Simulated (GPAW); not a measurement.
Runs of GPAW 26.7.0 on InSb3. It takes space group Fm-3m (No. 225, cubic). Conventional cell: a = 7.589 Å, b = 7.589 Å, c = 7.589 Å, α = 90.00°, β = 90.00°, γ = 90.00°. Around Sb (site symmetry m-3m) lie 8 Sb at 3.29 Å. Sb (site symmetry -43m) is surrounded by 4 In at 3.29 Å and 4 Sb at 3.29 Å. Around In (site symmetry m-3m) lie 8 Sb at 3.29 Å. The cell comes from a database or a generator and needn't be the stable form of this composition.

```csv
task,level,potentials or basis,cell,k mesh,cutoff (eV),maxiter,optimizer,fmax,max steps,convergence,gap on the mesh (eV),pressure (GPa),relaxed volume (Å³/atom)
relaxation of cell and atoms,PBEsol+D3(BJ)+ATM,"PAW data sets generated in the run's folder for this functional, pw",relaxed,5 × 5 × 5,600,150,BFGS,0.02 eV/Å,60,density=1e-05 forces=0.0001,none,0.0,24.58
single point,PBE,"GPAW PAW data sets (gpaw-data 1.2.1), pw",as given,5 × 5 × 5,450,120,-,-,-,default,none,-2.2,-
relaxation of cell and atoms,PBEsol+D3(BJ),"PAW data sets generated in the run's folder for this functional, pw",relaxed,5 × 5 × 5,600,150,BFGS,0.02 eV/Å,60,density=1e-05 forces=0.0001,none,0.0,24.45
relaxation of cell and atoms,PBEsol+D4,"PAW data sets generated in the run's folder for this functional, pw",relaxed,5 × 5 × 5,600,150,BFGS,0.02 eV/Å,60,density=1e-05 forces=0.0001,none,0.0,(a)
```

Alike in all rows: no spin polarisation; smearing fermi-dirac 0.05 eV.

Task: Fill in the values left out.

Result: (a) 24.93.

Caveats: the real-space grid changes only in steps as the cell moves (some runs); pairwise dispersion overbinds metals, which lowers pressure and volume (some runs); the cutoff is short for stress and forces, so pressures can be off by a GPa or more (some runs).

A k mesh can miss the band edges, and the runs leave out spin-orbit coupling on In, Sb.

A gap of «none» marks a metal or a gap under the smearing width.

Not every run made on this cell is shown here.

Time and hardware: 4 timed runs behind this (inputs of 4 atoms) took 20 s to 3.6 min of wall time each, on one thread of Arm Neoverse V2. Of these: PBE single point, 20 s; PBEsol+D3(BJ) cell relaxation, 2.2 min; PBEsol+D4 cell relaxation, 3.6 min. This isn't a like-for-like benchmark. The hosts were shared with other jobs, which can slow a run.
